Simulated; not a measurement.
**CuO: further runs on a relaxed guess**

Aim: for this structure of CuO, compute bands, density of states and charges, tighten the relaxation and compute its phonons.

Computed with an electronic-structure code (DFT PBE, scalar-relativistic, plane waves, PAW, unless a step's input says otherwise).

2 further runs of the same task are left out: 1 that didn't finish, 1 set aside as unsound or not needed.

## (1) The starting structure

The structure is trigonal, space group P-3m1 (No. 164). The conventional cell has a = 3.192 Å, b = 3.192 Å, c = 33.390 Å, α = 90.00°, β = 90.00°, γ = 120.00°. Around Cu (site symmetry 3m) lie 3 O at 1.84 Å. Around O (site symmetry 3m) lie 3 Cu at 1.84 Å.

Coordinates:

```
CELL_PARAMETERS angstrom
3.19214 0.00000 0.00000
-1.59607 2.76447 0.00000
0.00000 0.00000 33.39007
ATOMIC_POSITIONS crystal
Cu 0.00000 0.00000 0.24039
Cu 0.00000 0.00000 0.32864
O 0.66667 0.33333 0.23789
O 0.33333 0.66667 0.33114
```

It is the end of an earlier relaxation with the same method, from a generated guess; it is a trial structure. At a tolerance of 0.05 Å it has layer group p-3m1 (No. 72); it has 2.21 Å²/atom, an uncorrected energy of -0.34 eV/atom over the elements.

Only a and b are periodic; c spans vacuum, so the box's volume, pressure and space group aren't properties of the sheet.

## (2) Bands, states and charges

input.yaml

```yaml
crystal:
  lattice:
    - [3.1921377366, -3.0e-09, 0.0]
    - [-1.5960688657, 2.7644723738, 0.0]
    - [0.0, 0.0, 33.3900676]
  atoms:
    - { symbol: Cu, position: [0.0, 0.0, 0.2403873223], spin: 0.09 }
    - { symbol: Cu, position: [0.0, 0.0, 0.3286441702], spin: 0.09 }
    - { symbol: O, position: [0.6666666667, 0.3333333333, 0.2378920709], spin: 0.07 }
    - { symbol: O, position: [0.3333333333, 0.6666666667, 0.3311394216], spin: 0.07 }
  periodic: [true, true, false]
basis:
  ecutwfc: 420
kpoints:
  mp_grid: { grid: [18, 18, 1] }
  band_path:
    path:
      - [0.0, 0.0, 0.0]
      - [0.5, 0.0, 0.0]
      - [0.33333333, 0.33333333, 0.0]
      - [0.0, 0.0, 0.0]
    npoints: 14
hamiltonian:
  xc: pbe
scf:
  occupations: { method: gaussian, width: 0.1 }
  n_extra_bands: 10
output:
  forces: true
  stress: true
  eigenvalues: true
  populations: true
  dos: { projected: true, de: 0.02, nscf_kmesh: { grid: [22, 22, 1] } }
  bader: true
  write_density: true
  write_potential: true
  elf: true
  volumetric_format: npy
magnetization:
  spin_polarized: true
checkpoint:
  read: start.run
  write: ck
  compress: false
  write_wavefunctions: false
  write_every: 100000
```

Run with:

```sh
> dft run input.yaml --threads 1 --pin off --max-ram 2560MiB --backend cpu --events-out ev --progress --plain --runs-dir out
```

The program printed:

```text
Warning: checkpoint.read: spin seed differs: saved d735f89c867d…, current c74b31485cd5…; the loaded state replaces the seed-built initial guess (but the starting_ns of a DFT+U solve that opens without the state's occupation matrices), so the run may converge into the producing seed's basin, or, where the symmetry group that follows from this deck's starting moments and starting_ns does not hold the saved magnetisation, lose that magnetisation at its first build. Where atoms have moved since the state was saved, this difference can also decide whether moments are moved with them. A self-consistent run of this deck without the state starts from its starting moments and, under a DFT+U term, its starting_ns
Warning: RAYON_NUM_THREADS=1 ignored (pool sized by the plan → 1); use --threads N
scf.n_extra_bands = 10 over 25 filled bands (N_el = 50.0): the run solves 35 bands
Engine: dft, x86_64-unknown-linux-gnu
Pseudopotentials: kind: paw
Pseudopotential: Cu, paw, valence charge 19, recommended cutoff 420 eV (normal), Cu.paw
Pseudopotential: O, paw, valence charge 6, recommended cutoff 420 eV (normal), O.paw
Functional definition: PBE
  parameter kappa = 0.804
  parameter beta = 0.06672455060314922
  exchange = pbe_x(kappa = kappa, mu = beta*pi^2/3)
  correlation = pbe_c(beta = beta)
Crystal: 4 atoms, lattice volume = 294.653 Å³
Basis set: ecut = 420 eV, 5811 PW (Γ), exchange–correlation on 48×48×450 points (8 copies of the dense FFT grid, shifted against one another)
Bands: 35, of which v1, the nominal top of the filled ones, is band 25 counted from 1 (24 counted from 0)
Symmetry: 12 space group operations
Space group: P-3m1 (ITA 164), of the structure as read, at distance tolerance 6.7e-5 Å
Magnetic group: BNS 164.85 (UNI 1315), of the structure as read, at distance tolerance 6.7e-5 Å
k-points: 37 of 324
Non-local potential: Cu, projectors of the file, l = 0: 3, l = 1: 2, l = 2: 3, l = 3: 1
Non-local potential: O, projectors of the file, l = 0: 2, l = 1: 2, l = 2: 1
PAW form: soft (Blöchl's): semilocal exchange-correlation on the pseudo side does not see the compensation charge
PAW one-centre angular grid: Cu, 590 points (default); XC on 64 Gauss nodes
PAW one-centre angular grid: O, 110 points (default); XC on 64 Gauss nodes
Initial density: read from a saved state, or passed on in memory by an earlier SCF of this step, an earlier step, the calling program or the single point that the run made first
Stability of the state it starts from, as read at its close in the collinear treatment: not read negative (Ritz values of 1 − χ₀K, real part plus size of imaginary part, from 0.81 to 1.1, by its mixing steps under the symmetry group of the SCF that read it); its run was given moments
Starting moments: Σ|m| = 0.32 μB on 4 of 4 sites; this step starts from the density that it was given
Initial wavefunctions: pseudopotential atomic-orbital guess
Functional: x = pbe(κ = 0.804, μ = 0.2195149727645171), c = pbe(β = 0.06672455060314922)
iter 1 solved again at ethr=1.48e-6 eV; its pass at ethr=3.10e-3 eV (dr2=7.41e-4 eV) is discarded
SCF iter   1: F=—  HF=-14381.656469 eV  |F-HF|=—  |Δ(HF+E_count)|=         —  Δρ=1.07e-6 (↑1.05e-6 ↓1.07e-6)  dr2=4.51e-9  dr2_m=5.86e-12  M=0.172 μB ∫|m|=0.183 μB  β_m=0.30  ethr=1.48e-6  ⟨swp⟩=4.0  Hψ=23479  notcnv=0
eigensolver tolerance schedule: the retry pair's looser diagonalisation over-reported the residual by 164267.13 of it (diagonalisation noise at an unbounded share of the residual, at the tolerance the schedule requests for it); recorded, not acted on — ethr = c·dr2/N_el stays at c = 1.0e-1
preconditioner: auto → LDOS  [metal: Δε(μ)=0.019 eV  Ē_g=11.577 eV  σ=0.100 eV  W_gap=0.11  n_scr=20 (ndim 8)  ℏωp=12.6 eV  f_vac=0.804  D(μ)=4.47/eV (n_scr^D=16)]
spin=Collinear: LDOS preconditioning applied to the charge; magnetization (m = ρ↑ − ρ↓) channel mixes plain (no charge-response kernel on spin).
SCF iter   2: F=—  HF=-14381.656355 eV  |F-HF|=—  |Δ(HF+E_count)|=   1.14e-4  Δρ=7.30e-7 (↑7.30e-7 ↓6.91e-7)  dr2=2.13e-9  dr2_m=5.40e-12  M=0.172 μB ∫|m|=0.183 μB  β_m=0.24  ethr=9.02e-12  ⟨swp⟩=22.4  Hψ=27078  notcnv=0
SCF iter   3: F=-14381.656355 eV  HF=-14381.656355 eV  |F-HF|=1.07e-10  |Δ(HF+E_count)|=  9.82e-10  Δρ=4.27e-7 (↑4.27e-7 ↓4.00e-7)  dr2=6.35e-10  dr2_m=2.50e-12  M=0.172 μB ∫|m|=0.183 μB  ethr=4.26e-12  ⟨swp⟩=5.9  Hψ=13715  notcnv=0
SCF 1 converged in 3 iterations: F = -14381.656355 eV  dr2 = 6.35e-10
WARN: The output density's exchange-correlation potential varies sharply where the density is thin. Do not read a vacuum level from v_tot or v_xc, or from such a field of the output density. On a cell that repeats whose density bears no net charge and no dipole along the vacuum's axis use v_es (v_loc + v_h of the components); under efield.dipole_correction with no amplitude use v_es + v_field, which holds any external_charges[].barrier, or the levels of the report's work_function block, which leave it out; under a non-zero efield.amplitude the vacuum is tilted and has no level; on a cell that repeats and bears such a dipole with no correction it is tilted too, and efield.dipole_correction with no amplitude gives each side of its ramp a level where efield: is served; in a cell that repeats whose density bears a net charge (total_charge, or a fill off its count) it is curved and has none; of a slab under crystal.periodic whose density bears no net charge use v_es, which has a level on each side, short of where the two are joined; of another it falls or rises all the way out and has none; of a slab beside external_charges read slab_vacuum_level instead, which it has where they leave it neutral. The grid or the basis barely resolves most such structure, and the values can differ between equally converged runs; as a rule a tighter scf.convergence.dr2_threshold does not remove it. Where the density itself ripples (under the LDA too) a higher basis.ecutwfc lessens it. The files hold the spikes' plane waves up to the density's cutoff. Files: v_tot_of_output_density and the like, and their columns of v_z.tsv (output.write_potential); v_xc_of_output_density and the like, and their columns of v_comp_z.tsv (output.write_potential_components). Measured: with its Gaussian average of σ = 0.25 Å subtracted twice, the exchange-correlation potential is over 0.1 eV at 296 of the grid points where the equally averaged density (valence and model cores) is under 1e-3 e/Å³, and 0.248 eV at the most among them, at an averaged density of 1.0e-8 e/Å³. The input density's (outcome.potential() and, of a run that writes arrays, v_tot and v_xc) is over 0.1 eV, so measured, at 1 points of its own thin density, 0.101 eV at the most. See output.write_potential in the manual, Limitations
NSCF: frozen V_eff on 43 k-points
NSCF: frozen V_eff on 52 k-points
SCF converged after 3 iterations
Magnetization: 0.1717 μB (25.0858 up, 24.9142 down)
Absolute magnetization: 0.1825 μB (∫|ρ↑−ρ↓|, with the PAW one-centre terms)
Spin contamination: 0.0016 ħ² per cell (⟨S²⟩ above its minimum at these occupations)
Per-site moments (μB) at R_I (Å): [(0.047272440151470675, 0.761006354088734), (0.04727244015147087, 0.761006354088734), (0.034473591383004216, 0.761006354088734), (0.034473591383004216, 0.761006354088734)]
Free energy (F): -14381.656355 eV
Harris-Foulkes:  -14381.656355 eV  (|F-HF|=1.07e-10)
Internal energy: -14381.634007 eV  (E = F + TS)
E sigma→0 (E₀):  -14381.645181 eV
Entropy (-TS):   -0.022348 eV (-5.587 meV/atom)
Fermi energy:    -5.566071 eV
--- Per-component energies (eV) ---
  E_band       = -1713.141374
  E_kinetic    = 938.577201
  E_local      = -179742.008307  (includes V_loc(G=0)·N_el)
  E_nonlocal   = 873.661208
  E_hartree    = 88795.162996
  E_xc         = -321.881159
  E_vxc        = -412.860438  (∫ρ·V_xc dr)
  E_paw        = -3634.625943  (= ΣΔE_a)
  E_vpaw       = -960.839036  (= ΣTr[D̂ρ^β])
  E_aug_tail   = 0.005098  (compensation charges beyond the density's cutoff)
  E_ewald      = 78709.474899
  E_smearing   = -0.022348  (= −TS)
  E_closure    = 0.000000  (closes the sum)
  Σ components = -14381.656355   (vs F -14381.656355, Δ=0.00e0)
--- Forces (eV/Å), atoms counted from 1 ---
  atom   1  Cu     0.00000000     0.00000000     0.00090146
  atom   2  Cu    -0.00000000    -0.00000000    -0.00090146
  atom   3  O     -0.00000000     0.00000000    -0.00087877
  atom   4  O      0.00000000    -0.00000000     0.00087877
  max |Σ_I F_I| component: 3.64e-17 eV/Å
--- 2D stress c σ (N/m, compression-positive) ---
        0.006862      -0.000000       0.000000
       -0.000000       0.006862       0.000000
        0.000000       0.000000       0.000000
  P = ½ c Tr σ = 0.0069 N/m
--- Band table (eV; the first three rows and the last of 74) ---
  k-point 0 ↑: bands = ["-117.7587", "-117.7585", "-75.2978", "-75.2978", "-75.2975", "-75.2975", "-74.7852", "-74.7808", "-23.9493", "-23.8416", "-11.0924", "-11.0924", "-11.0527", "-11.0527", "-9.3033", "-8.3835", "-7.8206", "-7.5043", "-7.5043", "-7.3766", "-7.3766", "-6.8409", "-4.3311", "-4.3311", "-4.3002", "-4.3002", "-3.3976", "-2.0630", "-0.5797 (-0.5801°)", "0.0326 (-0.0232°?)", "0.3196", "0.6288", "1.1815", "1.6957", "2.3582"]
  k-point 1 ↑: bands = ["-117.7587", "-117.7585", "-75.2980", "-75.2979", "-75.2977", "-75.2976", "-74.7852", "-74.7808", "-23.9338", "-23.8276", "-11.1093", "-11.0748", "-11.0677", "-11.0279", "-9.3142", "-8.4244", "-7.8207", "-7.5071", "-7.4518", "-7.3786", "-7.3401", "-6.8169", "-4.5082", "-4.4160", "-4.3919", "-4.3576", "-3.2122", "-1.9486", "-0.5413 (-0.5417°)", "0.1006 (0.0410°?)", "0.3745", "0.6955", "1.2304", "1.7585", "2.4073"]
  k-point 2 ↑: bands = ["-117.7587", "-117.7584", "-75.2986", "-75.2982", "-75.2980", "-75.2977", "-74.7852", "-74.7807", "-23.8887", "-23.7871", "-11.1557", "-11.1338", "-10.9949", "-10.9547", "-9.3431", "-8.5251", "-7.8143", "-7.5151", "-7.3845", "-7.3093", "-7.2603", "-6.7409", "-4.8783", "-4.7170", "-4.5662", "-4.5236", "-2.8177", "-1.6512 (-1.6512°)", "-0.4315 (-0.4317°)", "0.3026 (0.2313°?)", "0.5400", "0.8956", "1.3789", "1.9468", "2.5566"]
  k-point 36 ↓: bands = ["-117.6973", "-117.6970", "-75.2467", "-75.2467", "-75.2454", "-75.2454", "-74.7186", "-74.7141", "-23.2655", "-23.2655", "-10.7995", "-10.6667", "-10.0963", "-10.0963", "-9.2065", "-9.2065", "-8.0553", "-8.0553", "-7.5797", "-7.5797", "-7.4417", "-7.1412", "-7.1412", "-6.6198", "-5.5124", "-5.5124", "0.4447", "2.9766", "3.0316", "3.9200", "3.9200", "4.7627", "4.7627", "5.8115", "5.8115"]
  ° read free of the cell's end (the report's vacuum.weakly_bound_levels)
  °? not known for the slab's own: over its row's bound_up_to_ev there, or no deeper under its free states than its continued_xc_part_ev in size
--- Löwdin populations: 4 sites ---
  site symbol       q [e]    m [muB]
     0     Cu     17.9032     0.0412
     1     Cu     17.9032     0.0412
     2      O      6.9448     0.0450
     3      O      6.9448     0.0450
  spilling = 0.006076 (of n_electrons = 50.000000)
--- Bader charges: 4 sites ---
  site symbol  charge [e]  shift [e]    m [muB]
     0     Cu      1.0113     0.0074     0.0469
     1     Cu      1.0113     0.0074     0.0469
     2      O     -1.0113     0.0074     0.0389
     3      O     -1.0113     0.0074     0.0389
  estimated error of the sums over rays = 6.7e-4 e
```

Wall time 81 s (1 thread of AMD EPYC 9R45 (Zen 5), shared host); peak memory 0.89 GiB.

start.run is the saved state of the run that this one goes on from.

By site:

```tsv
atom	moment in the atom's sphere (μB)	Löwdin electrons	Bader charge (e)	Bader volume (Å³)
Cu1	0.05	17.90	+1.01	14.2
Cu2	0.05	17.90	+1.01	14.2
O3	0.03	6.94	-1.01	15.3
O4	0.03	6.94	-1.01	15.3
```

The Löwdin counts miss 0.30 of the 50 electrons, which the atomic orbitals do not span, so they are no charges.

bands.tsv at the labelled points (eV, zero at the Fermi level; the bands nearest the Fermi level):

| point | band 24 dn | band 25 up | band 26 up | band 25 dn | band 26 dn | band 27 up | band 27 dn | band 28 up |
| --- | --- | --- | --- | --- | --- | --- | --- | --- |
| Γ | 1.28 | 1.27 | 1.27 | 1.31 | 1.31 | 2.17 | 2.19 | 3.50 |
| M | -0.76 | -0.38 | -0.16 | -0.29 | -0.07 | 5.59 | 5.60 | 7.03 |
| K | -1.05 | -0.04 | -0.04 | 0.05 | 0.05 | 6.01 | 6.01 | 8.54 |
| Γ | 1.28 | 1.27 | 1.27 | 1.31 | 1.31 | 2.17 | 2.19 | 3.50 |

States per cell in windows of 1 eV, from dos.tsv and pdos.tsv (zero at the Fermi level):

```csv
from,to,total,Cu 4s,Cu 3d,O 2p
-5,-4,3.02,0.00,0.96,2.01
-4,-3,3.82,0.02,1.75,2.02
-3,-2,4.06,0.10,3.76,0.16
-2,-1,8.06,0.18,7.11,0.60
-1,0,6.12,0.08,3.49,2.38
0,1,1.64,0.03,0.85,0.70
1,2,0.28,0.00,0.14,0.14
2,3,0.14,0.08,0.01,0.02
3,4,0.40,0.23,0.02,0.06
4,5,0.77,0.43,0.03,0.11
5,6,2.42,0.59,0.04,0.18
```

A further 25 or so states lie below the table's range.

Density in a lattice plane of the grid's cell (edges 3.19 and 3.19 Å, at 0.238 of the third edge), which holds Cu and O.

Ten even steps from '0' (0.05 e/Å³) to '9' (62.49 e/Å³):
```
753100000000000000001357
421000000000000000001244
100000000000000000001122
000000000000000000000000
000000000000000000000000
000000000000000000000000
000000000000000000000000
000000000000000000000000
000000000000000000000000
000000000000000000000000
000000000000000000000000
000000000000000001000000
000000000000000111000000
000000000000000110000000
000000000000000000000000
000000000000000000000000
122110000000000000000000
444210000000000000000012
775310000000000000000135
975210000000000000001257
```
Columns run along the first of these edges and rows up along the second, over one cell in 24 and 20 even steps from the bottom left corner. Atoms in the plane (fractional): Cu at (0.00, 0.00), O at (0.67, 0.33).

ELF in the same plane.

Values, 12 rows by 12 columns:
```
0.71 0.43 0.20 0.12 0.16 0.25 0.26 0.18 0.13 0.18 0.40 0.69
0.32 0.20 0.13 0.10 0.10 0.10 0.10 0.10 0.12 0.18 0.29 0.38
0.15 0.12 0.10 0.07 0.04 0.04 0.07 0.10 0.12 0.15 0.17 0.17
0.21 0.16 0.10 0.04 0.03 0.05 0.10 0.17 0.22 0.26 0.27 0.25
0.45 0.25 0.10 0.04 0.05 0.11 0.26 0.46 0.61 0.67 0.67 0.60
0.56 0.26 0.10 0.07 0.10 0.26 0.56 0.75 0.79 0.77 0.78 0.74
0.45 0.18 0.10 0.10 0.17 0.46 0.75 0.72 0.57 0.58 0.75 0.73
0.21 0.13 0.12 0.12 0.22 0.61 0.79 0.57 0.36 0.58 0.76 0.58
0.15 0.18 0.18 0.15 0.26 0.67 0.77 0.58 0.58 0.77 0.67 0.25
0.32 0.40 0.29 0.17 0.27 0.67 0.78 0.75 0.76 0.67 0.30 0.19
0.71 0.69 0.38 0.17 0.25 0.60 0.74 0.73 0.58 0.25 0.19 0.41
0.90 0.71 0.32 0.15 0.21 0.45 0.56 0.45 0.21 0.15 0.32 0.71
```
Columns run along the first of these edges and rows up along the second, over one cell in 12 and 12 even steps from the bottom left corner. Atoms in the plane (fractional): Cu at (0.00, 0.00), O at (0.67, 0.33).

Both are smooth fields of the valence electrons: close to the nuclei they are not physical.

Spin density (up less down) in a lattice plane of the grid's cell (edges 3.19 and 3.19 Å, at 0.238 of the third edge), which holds Cu and O.

Values in e/Å³, 12 rows by 12 columns:
```
0.10 0.03 0.00 0.00 0.00 0.00 0.00 0.00 0.00 0.00 0.03 0.09
0.02 0.00 0.00 0.00 0.00 0.00 0.00 0.00 0.00 0.00 0.01 0.03
0.00 0.00 0.00 0.00 0.00 0.00 0.00 0.00 0.00 0.00 0.00 0.00
0.00 0.00 0.00 0.00 0.00 0.00 0.00 0.00 0.00 0.00 0.00 0.00
0.00 0.00 0.00 0.00 0.00 0.00 0.00 0.00 0.00 0.00 0.00 0.00
0.00 0.00 0.00 0.00 0.00 0.00 0.00 0.00 0.01 0.01 0.00 0.00
0.00 0.00 0.00 0.00 0.00 0.00 0.00 0.01 0.03 0.02 0.01 0.00
0.00 0.00 0.00 0.00 0.00 0.00 0.01 0.03 0.05 0.02 0.01 0.00
0.00 0.00 0.00 0.00 0.00 0.00 0.01 0.02 0.02 0.01 0.00 0.00
0.02 0.03 0.01 0.00 0.00 0.00 0.00 0.01 0.01 0.00 0.00 0.00
0.10 0.09 0.03 0.00 0.00 0.00 0.00 0.00 0.00 0.00 0.00 0.03
0.20 0.10 0.02 0.00 0.00 0.00 0.00 0.00 0.00 0.00 0.02 0.10
```
Columns run along the first of these edges and rows up along the second, over one cell in 12 and 12 even steps from the bottom left corner. Atoms in the plane (fractional): Cu at (0.00, 0.00), O at (0.67, 0.33).

Maxima of ELF outside the ion cores: 0.86 beside O, off the lines to its neighbours, 0.6 Å from O.

(Part 1 of 2 ends here.)
